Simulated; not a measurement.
# SnO (P4/nmm): scan of the energy under strain, by script

What does a strain cost in SnO (P4/nmm)? Wanted for SnO (P4/nmm): a scan of the energy under strain.

Computed with an electronic-structure code, driven from Python. Level of theory: DFT PBE, plane waves, PAW.

**Experimental background.**

The phase meant is tetragonal SnO (α-PbO type, P4/nmm). In ¹¹⁹Sn Mössbauer spectra of a reference powder, the major doublet has a quadrupole splitting of 1.38 ± 0.01 mm/s, stable from 20 to 300 K, and an isomer shift relative to BaSnO₃ that rises on cooling to 2.85 ± 0.01 mm/s at 20 K [1].

Resistivity of polycrystalline powder places the insulator–metal transition near 6 GPa, or near 5 GPa in the same paper's phase diagram [5]; earlier infrared and x-ray work quoted there gives about 5 GPa at room temperature, without structural change [5]. The superconducting onset is 1.3 K at 5.8 GPa and 1.7 K at 7.9 GPa, where zero resistivity is reached at 0.8 K [5]. By the criterion of a 10% resistivity drop, Tc peaks at 1.4 K at 9.3 GPa and falls to about 0.4 K at 16.2 GPa [5].

Tauc plots give an indirect gap of 0.68 eV from photoconductance of an ALD-grown transistor channel containing minority SnO₂, and a direct gap of 2.9 eV from absorption of an ALD film [6]. The exponent printed for the direct plot is that of an indirect gap, but the result lies near the usual direct gap of about 2.7 eV.

Unintentionally doped (001) MBE films have in-plane Seebeck coefficients at room temperature of 480 ± 45 and 523 ± 7 μV/K on YSZ(001), and 616 ± 26 μV/K for a textured film on Al₂O₃(0001), at Hall hole densities of 2.5, 3.8 and 4.8 × 10¹⁸ cm⁻³ respectively [2]. This rise with hole density is the reverse of simple single-band behaviour, so the films do not form a plain doping series.

A sputtered film annealed in air shows Raman peaks at 112.1 and 211 cm⁻¹, assigned to A1g and B1g respectively [4]; the positions are as usual, but the accepted labels are the reverse.

In mixed-valence films under copper oxide, the fitted Sn²⁺ 4d5/2 and 4d3/2 levels lie at 25.6 and 26.7 eV [4]. A calculation without spin-orbit coupling gives a single 4d level, to be compared with their weighted mean, about 0.4 eV deeper than 4d5/2.

Least secure are two XPS features of a mixed SnO₂/SnO powder: an O 1s component at 530.1 eV, which overlaps strongly with that of SnO₂, and a valence-band shoulder near 2.8 eV, attributed to Sn 5s-derived states of SnO by comparison with a summed spectrum [3].

Sources

[1] "Debye Temperature Evaluation for Secondary Battery Cathode of α-SnxFe1−xOOH Nanoparticles Derived from the 57Fe- and 119Sn-Mössbauer Spectra" (2024, doi:10.3390/ijms25052488)
[2] "Plasma-assisted molecular beam epitaxy of SnO(001) films: Metastability, hole transport properties, Seebeck coefficient, and effective hole mass" (2020, arXiv:2007.13448)
[3] "Structural and electronic phase evolution of Tin dioxide" (2016, arXiv:1606.08137)
[4] "Low Temperature Processed Complementary Metal Oxide Semiconductor (CMOS) Device by Oxidation Effect from Capping Layer" (2015, doi:10.1038/srep09617)
[5] "Superconductivity in SnO: a Nonmagnetic Analog to Fe-based Superconductors?" (2010, arXiv:1009.3787)
[6] "Defect density of states of tin oxide and copper oxide p-type thin-film transistors" (2024, arXiv:2412.09533)

The runs below aren't set against these values.

## Step 1: The structure

Symmetry: P4/nmm, No. 129, tetragonal system. Conventional cell: a = 3.799 Å, b = 3.799 Å, c = 4.841 Å, α = 90.00°, β = 90.00°, γ = 90.00°. Around Sn (site symmetry 4mm) lie 4 O at 2.22 Å. O (site symmetry -4m2) is surrounded by 4 Sn at 2.22 Å.

No structure file is read: the coordinates are typed or built in the script.

## Step 2: Script

sno.py reads:

```python
"""A rhombohedral strain scan of SnO."""

import warnings

import dft as az
import numpy as np

VECTORS = np.array([
    [3.7986, 0.0, 0.0],
    [0.0, 3.7986, 0.0],
    [0.0, 0.0, 4.8408],
])
SITES = [
    ("Sn", (0.5, 0.0, 0.2369)),
    ("Sn", (0.0, 0.5, 0.7631)),
    ("O", (0.0, 0.0, 0.0)),
    ("O", (0.5, 0.5, 0.0)),
]


def on_lattice(cell):
    crystal = az.Crystal(lattice=az.Lattice.of(cell))
    for symbol, position in SITES:
        crystal = crystal.atom(symbol, position)
    return crystal


def main() -> None:
    warnings.simplefilter("ignore", az.DeckWarning)

    # clamped ions: the fractional positions stay as typed
    values = np.linspace(-0.05, 0.05, 7)
    energies = []
    for d in values:
        strain = d / 2 * (np.ones((3, 3)) - np.eye(3))
        cell = VECTORS @ (np.eye(3) + strain)
        calculation = (
            on_lattice(cell).calculation()
            .pseudopotentials("paw")
            .basis(450)
            .functional(az.Functional.PBE)
            .occupations("gaussian", width=0.02)
            .kpoints(5, 5, 4)
        )
        rep = calculation.run(threads=1).report
        energies.append(rep["free_energy_ev"] / len(SITES))
        print(f"d = {d:+.4f}  F = {energies[-1]:.5f} eV/atom")
    energies = np.array(energies)

    for value, e in zip(values, energies):
        print(f"strain {value:7.3f}   E - Emin = {1000 * (e - energies.min()):9.3f} meV/atom")
    curvature = 2 * np.polyfit(values, energies, 3)[1]
    volume = abs(np.linalg.det(VECTORS)) / len(SITES)
    print(f"d2E/dd2 over the volume: {curvature / volume * 160.21766:.1f} GPa")


if __name__ == "__main__":
    main()
```

## Step 3: The calls as engine input

The engine receives this input (first run):

```yaml
crystal:
  lattice:
    - [3.7986, -0.09496500000000001, -0.09496500000000001]
    - [-0.09496500000000001, 3.7986, -0.09496500000000001]
    - [-0.12102, -0.12102, 4.8408]
  atoms:
    - { symbol: Sn, position: [0.5, 0.0, 0.2369] }
    - { symbol: Sn, position: [0.0, 0.5, 0.7631] }
    - { symbol: O, position: [0.0, 0.0, 0.0] }
    - { symbol: O, position: [0.5, 0.5, 0.0] }
basis:
  ecutwfc: 450.0
kpoints:
  mp_grid:
    grid: [5, 5, 4]
hamiltonian:
  xc: pbe
  pseudopotentials:
    kind: paw
scf:
  occupations:
    method: gaussian
    width: 0.02
```

## Step 4: The run

Command:

```bash
$ python sno.py
```

Output:

```text
d = -0.0500  F = -3295.81007 eV/atom
d = -0.0333  F = -3295.82643 eV/atom
d = -0.0167  F = -3295.83602 eV/atom
d = +0.0000  F = -3295.83915 eV/atom
d = +0.0167  F = -3295.83611 eV/atom
d = +0.0333  F = -3295.82721 eV/atom
d = +0.0500  F = -3295.81265 eV/atom
strain  -0.050   E - Emin =    29.084 meV/atom
strain  -0.033   E - Emin =    12.717 meV/atom
strain  -0.017   E - Emin =     3.135 meV/atom
strain   0.000   E - Emin =     0.000 meV/atom
strain   0.017   E - Emin =     3.039 meV/atom
strain   0.033   E - Emin =    11.945 meV/atom
strain   0.050   E - Emin =    26.504 meV/atom
d2E/dd2 over the volume: 204.0 GPa
```

Run time: 17 s. Hardware: 1 thread of Arm Neoverse V2, shared host; peak memory 0.41 GiB.

## Step 5: Inputs of later runs

The engine's inputs for some of the other runs:

Run 4, against run 1:

```diff
@@ -3,3 +3,3 @@
-    - [3.7986, -0.09496500000000001, -0.09496500000000001]
-    - [-0.09496500000000001, 3.7986, -0.09496500000000001]
-    - [-0.12102, -0.12102, 4.8408]
+    - [3.7986, 0.0, 0.0]
+    - [0.0, 3.7986, 0.0]
+    - [0.0, 0.0, 4.8408]
```

Run 5, against run 1:

```diff
@@ -3,3 +3,3 @@
-    - [3.7986, -0.09496500000000001, -0.09496500000000001]
-    - [-0.09496500000000001, 3.7986, -0.09496500000000001]
-    - [-0.12102, -0.12102, 4.8408]
+    - [3.7986, 0.031654999999999996, 0.031654999999999996]
+    - [0.031654999999999996, 3.7986, 0.031654999999999996]
+    - [0.04033999999999999, 0.04033999999999999, 4.8408]
```

Run 6, against run 1:

```diff
@@ -3,3 +3,3 @@
-    - [3.7986, -0.09496500000000001, -0.09496500000000001]
-    - [-0.09496500000000001, 3.7986, -0.09496500000000001]
-    - [-0.12102, -0.12102, 4.8408]
+    - [3.7986, 0.06330999999999999, 0.06330999999999999]
+    - [0.06330999999999999, 3.7986, 0.06330999999999999]
+    - [0.08067999999999997, 0.08067999999999997, 4.8408]
```

Lines on the test bed's own set-up are left out of the output.

## Step 6: Run by run

The 7 runs, in the order started:

| run | strain | energy from run 4 (meV/atom) | SCF cycles | CPU time (s) |
| --- | --- | --- | --- | --- |
| 1 | -0.050 | 29.08 | 7 | 2.5 |
| 2 | -0.033 | 12.72 | 7 | 2.4 |
| 3 | -0.017 | 3.13 | 7 | 2.5 |
| 4 | 0.000 | 0.00 | 7 | 1.4 |
| 5 | 0.017 | 3.04 | 7 | 2.4 |
| 6 | 0.033 | 11.95 | 7 | 2.4 |
| 7 | 0.050 | 26.50 | 7 | 2.4 |

## Step 7: Summary of results

| quantity | value |
| --- | --- |
| curvature under the strain | 204.0 GPa |
| runs compared | 7 |
| range of energy | 29.08 meV/atom |
| lowest point, strain | 0.000 |

**Reading.** Against the unstrained cell the energy per atom changes by +29.08 meV at one end of the scan and +26.50 meV at the other, and its second derivative over the volume is 204.0 GPa. The curvature belongs to this strain pattern and to the cell's stress; it equals a single elastic constant only for simple patterns. The ions keep their fractional positions (clamped ions).
